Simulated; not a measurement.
# SrAs2Ru2: structure and electronic properties, part 3 of 4

This session takes SrAs2Ru2 and sets out to find the equilibrium cell, compute bands, density of states and charges and compare with the cell as listed.

DFT PBE, scalar-relativistic, plane waves, PAW. The steps go on from the part before.

## Step 4: Electronic structure at the relaxed geometry

input.yaml

```yaml
crystal:
  lattice:
    - [-2.1008799204, 2.1008799204, 5.6921444651]
    - [2.1008799204, -2.1008799204, 5.6921444651]
    - [2.1008799204, 2.1008799204, -5.6921444651]
  atoms:
    - { symbol: Sr, position: [0.0, 0.0, 0.0] }
    - { symbol: As, position: [0.6418912156, 0.6418912156, 0.0] }
    - { symbol: As, position: [0.3581087844, 0.3581087844, 0.0] }
    - { symbol: Ru, position: [0.25, 0.75, 0.5] }
    - { symbol: Ru, position: [0.75, 0.25, 0.5] }
basis:
  ecutwfc: 420
kpoints:
  mp_grid: { grid: [12, 12, 12] }
  band_path:
    path:
      - [[0.0, 0.0, 0.0], [0.0, 0.0, 0.5], [0.25, 0.25, 0.25], [0.0, 0.5, 0.0], [0.0, 0.0, 0.0], [0.5, 0.5, -0.5], [0.28405577, 0.71594423, -0.28405577]]
      - [[-0.28405577, 0.28405577, 0.28405577], [0.0, 0.0, 0.0]]
      - [[0.0, 0.0, 0.5], [-0.06811153, 0.06811153, 0.5]]
      - [[0.5, 0.5, -0.06811153], [0.5, 0.5, -0.5]]
    npoints: 14
hamiltonian:
  xc: pbe
scf:
  occupations: { method: gaussian, width: 0.1 }
  n_extra_bands: 12
output:
  forces: true
  stress: true
  eigenvalues: true
  populations: true
  dos: { projected: true, de: 0.02, nscf_kmesh: { grid: [18, 18, 18] } }
  bader: true
```

Command:

```sh
$ dft run input.yaml --threads 2 --pin off --max-ram 5120MiB --backend cpu --events-out ev --progress --plain --runs-dir out
```

Output:

```text
Warning: RAYON_NUM_THREADS=2 ignored (pool sized by the plan → 2); use --threads N
basis.fft_grid_basis auto: the FFT boxes are laid along the combinations [[1, 0, 1], [0, 1, 1], [0, 0, 1]] of the cell's own vectors, 4.202, 4.202 and 6.421 Å long. The dense box has 30×30×45 points. Along the cell's own vectors, as sized, it would have 45×45×45, 2.25 times as many. Of the 16 symmetry operations that the crystal satisfies within crystal.symmetry.tolerance (time reversal apart; of a slab, those that keep its plane) the dense box along the cell's own vectors carries 16, and the one as laid loses 12 of those. basis.fft_grid_basis: typed keeps the cell's own vectors: state it where this run's energies or levels are differenced outside the engine with another run's, or held beside a run that keeps those vectors.
scf.n_extra_bands = 12 over 36 filled bands (N_el = 72.0): the run solves 48 bands
Engine: dft, aarch64-unknown-linux-gnu
Pseudopotentials: kind: paw
Pseudopotential: Sr, paw, valence charge 10, recommended cutoff 420 eV (normal), Sr.paw
Pseudopotential: As, paw, valence charge 15, recommended cutoff 420 eV (normal), As.paw
Pseudopotential: Ru, paw, valence charge 16, recommended cutoff 420 eV (normal), Ru.paw
Functional definition: PBE
  parameter kappa = 0.804
  parameter beta = 0.06672455060314922
  exchange = pbe_x(kappa = kappa, mu = beta*pi^2/3)
  correlation = pbe_c(beta = beta)
Crystal: 5 atoms, lattice volume = 100.494 Å³
Basis set: ecut = 420 eV, 1967 PW (Γ), FFT grids on a1+a3, a2+a3, a3, exchange–correlation on 60×60×90 points (8 copies of the dense FFT grid, shifted against one another)
Bands: 48, of which v1, the nominal top of the filled ones, is band 36 counted from 1 (35 counted from 0)
Symmetry: 16 space group operations
Space group: I4/mmm (ITA 139), of the structure as read, at distance tolerance 4.6e-5 Å
k-points: 163 of 1728
Non-local potential: Sr, projectors of the file, l = 0: 3, l = 1: 2, l = 2: 2
Non-local potential: As, projectors of the file, l = 0: 2, l = 1: 2, l = 2: 3, l = 3: 1
Non-local potential: Ru, projectors of the file, l = 0: 3, l = 1: 2, l = 2: 2, l = 3: 1
PAW form: soft (Blöchl's): semilocal exchange-correlation on the pseudo side does not see the compensation charge
PAW one-centre angular grid: Sr, 110 points (default); XC on 64 Gauss nodes
PAW one-centre angular grid: As, 590 points (default); XC on 64 Gauss nodes
PAW one-centre angular grid: Ru, 590 points (default); XC on 64 Gauss nodes
Initial density: superposition of atomic densities (neutral atoms: chi_scale 0, normalization atom), corrected by the library's trained network
Initial wavefunctions: pseudopotential atomic-orbital guess
Functional: x = pbe(κ = 0.804, μ = 0.2195149727645171), c = pbe(β = 0.06672455060314922)
SCF iter   1: F=—  HF=-25017.158023 eV  |F-HF|=—  |Δ(HF+E_count)|=         —  Δρ=4.14e-3  dr2=4.86e-2  ethr=1.77e-3  ⟨swp⟩=7.3  Hψ=33546  notcnv=0  defer=132
preconditioner: auto → Kerker (q_TF=auto, 2.581 Å⁻¹)  [metal: Δε(μ)=0.028 eV  Ē_g=10.497 eV  σ=0.100 eV  W_gap=0.16  n_scr=32 (ndim 8)  ℏωp=21.6 eV  f_vac=0.001  D(μ)=1.80/eV (n_scr^D=10)]
SCF iter   2: F=—  HF=-25017.164622 eV  |F-HF|=—  |Δ(HF+E_count)|=   6.60e-3  Δρ=1.88e-3  dr2=4.99e-3  ethr=6.75e-5  ⟨swp⟩=1.9  Hψ=10071  notcnv=0  defer=187
SCF iter   3: F=—  HF=-25017.164391 eV  |F-HF|=—  |Δ(HF+E_count)|=   2.32e-4  Δρ=8.96e-4  dr2=2.05e-3  ethr=6.94e-6  ⟨swp⟩=1.3  Hψ=7094  notcnv=0  defer=187
SCF iter   4: F=—  HF=-25017.164190 eV  |F-HF|=—  |Δ(HF+E_count)|=   2.00e-4  Δρ=3.53e-4  dr2=3.40e-4  ethr=2.85e-6  ⟨swp⟩=2.0  Hψ=8379  notcnv=0  defer=187
SCF iter   5: F=—  HF=-25017.164168 eV  |F-HF|=—  |Δ(HF+E_count)|=   2.26e-5  Δρ=1.76e-4  dr2=9.29e-5  ethr=4.73e-7  ⟨swp⟩=2.3  Hψ=11489  notcnv=0  defer=187
SCF iter   6: F=—  HF=-25017.164162 eV  |F-HF|=—  |Δ(HF+E_count)|=   6.29e-6  Δρ=6.92e-5  dr2=1.81e-5  ethr=1.29e-7  ⟨swp⟩=2.0  Hψ=10799  notcnv=0  defer=187
SCF iter   7: F=—  HF=-25017.164158 eV  |F-HF|=—  |Δ(HF+E_count)|=   3.41e-6  Δρ=2.71e-5  dr2=2.11e-6  ethr=2.51e-8  ⟨swp⟩=2.0  Hψ=8903  notcnv=0  defer=187
SCF iter   8: F=—  HF=-25017.164158 eV  |F-HF|=—  |Δ(HF+E_count)|=   4.33e-7  Δρ=1.15e-5  dr2=4.86e-7  ethr=2.92e-9  ⟨swp⟩=2.1  Hψ=9681  notcnv=0  defer=187
SCF iter   9: F=-25017.164157 eV  HF=-25017.164158 eV  |F-HF|=7.79e-8  |Δ(HF+E_count)|=   9.30e-8  Δρ=5.36e-6  dr2=9.03e-8  ethr=1.39e-10  ⟨swp⟩=9.7  Hψ=36818  notcnv=0
SCF 1 converged in 9 iterations: F = -25017.164157 eV  dr2 = 9.03e-8
NSCF: frozen V_eff on 130 k-points
NSCF: frozen V_eff on 480 k-points
SCF converged after 9 iterations
Free energy (F): -25017.164157 eV
Harris-Foulkes:  -25017.164158 eV  (|F-HF|=7.79e-8)
Internal energy: -25017.155097 eV  (E = F + TS)
E sigma→0 (E₀):  -25017.159627 eV
Entropy (-TS):   -0.009060 eV (-1.812 meV/atom)
Fermi energy:    13.880976 eV
--- Per-component energies (eV) ---
  E_band       = -804.203169
  E_kinetic    = 1487.769963
  E_local      = -8652.137744  (includes V_loc(G=0)·N_el)
  E_nonlocal   = -446.465241
  E_hartree    = 3817.681003
  E_xc         = -714.361143
  E_vxc        = -801.199937  (∫ρ·V_xc dr)
  E_paw        = -13291.506541  (= ΣΔE_a)
  E_vpaw       = -27.511189  (= ΣTr[D̂ρ^β])
  E_aug_tail   = -0.000361  (compensation charges beyond the density's cutoff)
  E_ewald      = -7218.135033
  E_smearing   = -0.009060  (= −TS)
  E_closure    = -0.000000  (closes the sum)
  Σ components = -25017.164157   (vs F -25017.164157, Δ=0.00e0)
--- Forces (eV/Å), atoms counted from 1 ---
  atom   1  Sr    -0.00000000    -0.00000000     0.00000000
  atom   2  As     0.00000000    -0.00000000    -0.00015218
  atom   3  As     0.00000000     0.00000000     0.00015218
  atom   4  Ru     0.00000000     0.00000000     0.00000000
  atom   5  Ru    -0.00000000     0.00000000     0.00000000
  max |Σ_I F_I| component: 1.30e-18 eV/Å
--- Stress (GPa, compression-positive) ---
        0.005494       0.000000      -0.000000
        0.000000       0.005494      -0.000000
       -0.000000       0.000000      -0.016958
  P = ⅓ Tr σ = -0.0020 GPa (-0.020 kbar)
--- Band table (eV; the first three rows and the last of 163) ---
  k-point 0: bands = ["-58.4029", "-58.3683", "-28.6186", "-28.6186", "-28.4207", "-28.4207", "-28.3441", "-28.2991", "-21.8979", "-21.8979", "-21.8973", "-21.8926", "-21.8926", "-21.8877", "-21.8867", "-21.8784", "-21.8740", "-21.8722", "-21.7001", "-3.7315", "-3.7315", "-3.6912", "1.3630", "2.8135", "8.0451", "9.3537", "9.3537", "9.7170", "10.1597", "10.9114", "10.9114", "12.7785", "12.9801", "13.5967", "13.7180", "13.7180", "14.7891", "14.9493", "15.7792", "16.6064", "16.6064", "18.2654", "18.4300", "18.7117", "19.5537", "19.6974", "19.7971", "19.7971"]
  k-point 1: bands = ["-58.4017", "-58.3695", "-28.6204", "-28.6042", "-28.4360", "-28.4195", "-28.3424", "-28.3004", "-21.8987", "-21.8982", "-21.8972", "-21.8936", "-21.8931", "-21.8877", "-21.8858", "-21.8785", "-21.8739", "-21.8721", "-21.6989", "-3.7458", "-3.7400", "-3.6877", "1.4494", "2.8232", "8.1578", "9.1826", "9.4192", "9.7575", "10.2799", "10.7071", "10.9616", "12.7227", "12.9827", "13.4355", "13.5276", "13.5737", "14.6915", "15.0282", "15.7141", "16.4408", "16.9223", "18.1965", "18.6458", "18.7868", "19.0293", "19.6293", "20.1852", "20.6804"]
  k-point 2: bands = ["-58.3985", "-58.3726", "-28.6252", "-28.5649", "-28.4775", "-28.4159", "-28.3377", "-28.3039", "-21.9003", "-21.8988", "-21.8971", "-21.8958", "-21.8945", "-21.8879", "-21.8841", "-21.8788", "-21.8738", "-21.8721", "-21.6959", "-3.7805", "-3.7632", "-3.6785", "1.6788", "2.8516", "8.3765", "8.9399", "9.6000", "9.8945", "10.1577", "10.5514", "11.0616", "12.5972", "12.8972", "13.0775", "13.1470", "13.2235", "14.5085", "15.1614", "15.2824", "16.7994", "17.6269", "17.6898", "18.2501", "18.8772", "19.2428", "19.6818", "20.9463", "21.1185"]
  k-point 162: bands = ["-58.4029", "-58.3683", "-28.6185", "-28.6185", "-28.4207", "-28.4207", "-28.3443", "-28.2991", "-21.8958", "-21.8958", "-21.8955", "-21.8947", "-21.8947", "-21.8895", "-21.8869", "-21.8782", "-21.8738", "-21.8723", "-21.6994", "-3.7301", "-3.7301", "-3.7202", "1.9326", "2.1852", "8.1257", "9.3374", "9.3374", "9.7053", "10.1692", "10.7659", "10.7659", "12.2174", "13.6047", "13.9850", "13.9850", "14.1712", "14.6267", "14.9493", "16.1705", "17.1081", "17.4862", "17.4862", "18.2239", "18.8677", "18.8677", "19.1226", "19.4146", "19.7184"]
--- Löwdin populations: 5 sites ---
  site symbol       q [e]
     0     Sr      8.4004
     1     As     15.3625
     2     As     15.3625
     3     Ru     16.1225
     4     Ru     16.1225
  spilling = 0.008745 (of n_electrons = 72.000000)
--- Bader charges: 5 sites ---
  site symbol  charge [e]  shift [e]
     0     Sr      1.3954     0.0000
     1     As     -0.4394     0.0019
     2     As     -0.4393     0.0019
     3     Ru     -0.2584     0.0019
     4     Ru     -0.2583     0.0019
  estimated error of the sums over rays = 1.0e-3 e
```

Run time: 1.9 min. Hardware: 2 threads of Arm Neoverse V1, shared host; peak memory 1.4 GiB.

Site by site:

```csv
atom,Löwdin electrons,Bader charge (e),Bader volume (Å³)
Sr1,8.40,+1.40,19.2
As2,15.36,-0.44,21.6
As3,15.36,-0.44,21.6
Ru4,16.12,-0.26,19.1
Ru5,16.12,-0.26,19.1
```

The Löwdin counts miss 0.63 of the 72 electrons, which the atomic orbitals do not span, so they are no charges.

bands.tsv at the labelled points (eV, zero at the Fermi level; the bands nearest the Fermi level):

```tsv
point	band 33	band 34	band 35	band 36	band 37	band 38	band 39	band 40
Γ	-0.90	-0.28	-0.16	-0.16	0.91	1.07	1.90	2.73
X	-2.29	-0.83	-0.77	-0.69	-0.67	-0.45	1.24	1.37
P	-2.27	-0.80	-0.80	-0.68	-0.68	-0.46	1.30	1.30
N	-1.86	-1.83	-1.24	-0.84	1.18	1.44	1.99	2.74
Γ	-0.90	-0.28	-0.16	-0.16	0.91	1.07	1.90	2.73
M	-0.28	0.10	0.10	0.29	0.75	1.07	2.29	3.23
S	-1.67	-1.66	-1.50	-0.14	0.97	1.23	2.48	2.76
S0	-1.67	-1.66	-1.50	-0.14	0.97	1.23	2.48	2.76
Γ	-0.90	-0.28	-0.16	-0.16	0.91	1.07	1.90	2.73
X	-2.29	-0.83	-0.77	-0.69	-0.67	-0.45	1.24	1.37
R	-2.33	-1.13	-0.70	-0.61	-0.40	-0.25	1.24	1.44
G	-2.33	-1.13	-0.70	-0.61	-0.40	-0.25	1.24	1.44
M	-0.28	0.10	0.10	0.29	0.75	1.07	2.29	3.23
```

Counts of states by energy window (eV from the Fermi level), total and by projection:

| from | to | total | As 4p | Ru 4d |
| --- | --- | --- | --- | --- |
| -5 | -4 | 4.18 | 2.06 | 1.76 |
| -4 | -3 | 5.27 | 2.47 | 2.52 |
| -3 | -2 | 3.20 | 0.46 | 2.48 |
| -2 | -1 | 5.01 | 0.30 | 4.37 |
| -1 | 0 | 3.80 | 0.51 | 2.93 |
| 0 | 1 | 1.94 | 0.55 | 0.81 |
| 1 | 2 | 4.22 | 1.14 | 2.13 |
| 2 | 3 | 1.78 | 0.59 | 0.44 |
| 3 | 4 | 2.66 | 0.52 | 0.37 |
| 4 | 5 | 4.81 | 0.48 | 0.39 |

The solved bands begin to run out at 5.8 eV, so nothing above is shown.

Below -5 eV lie 51 or so more states.

(Continued in part 4 of 4.)
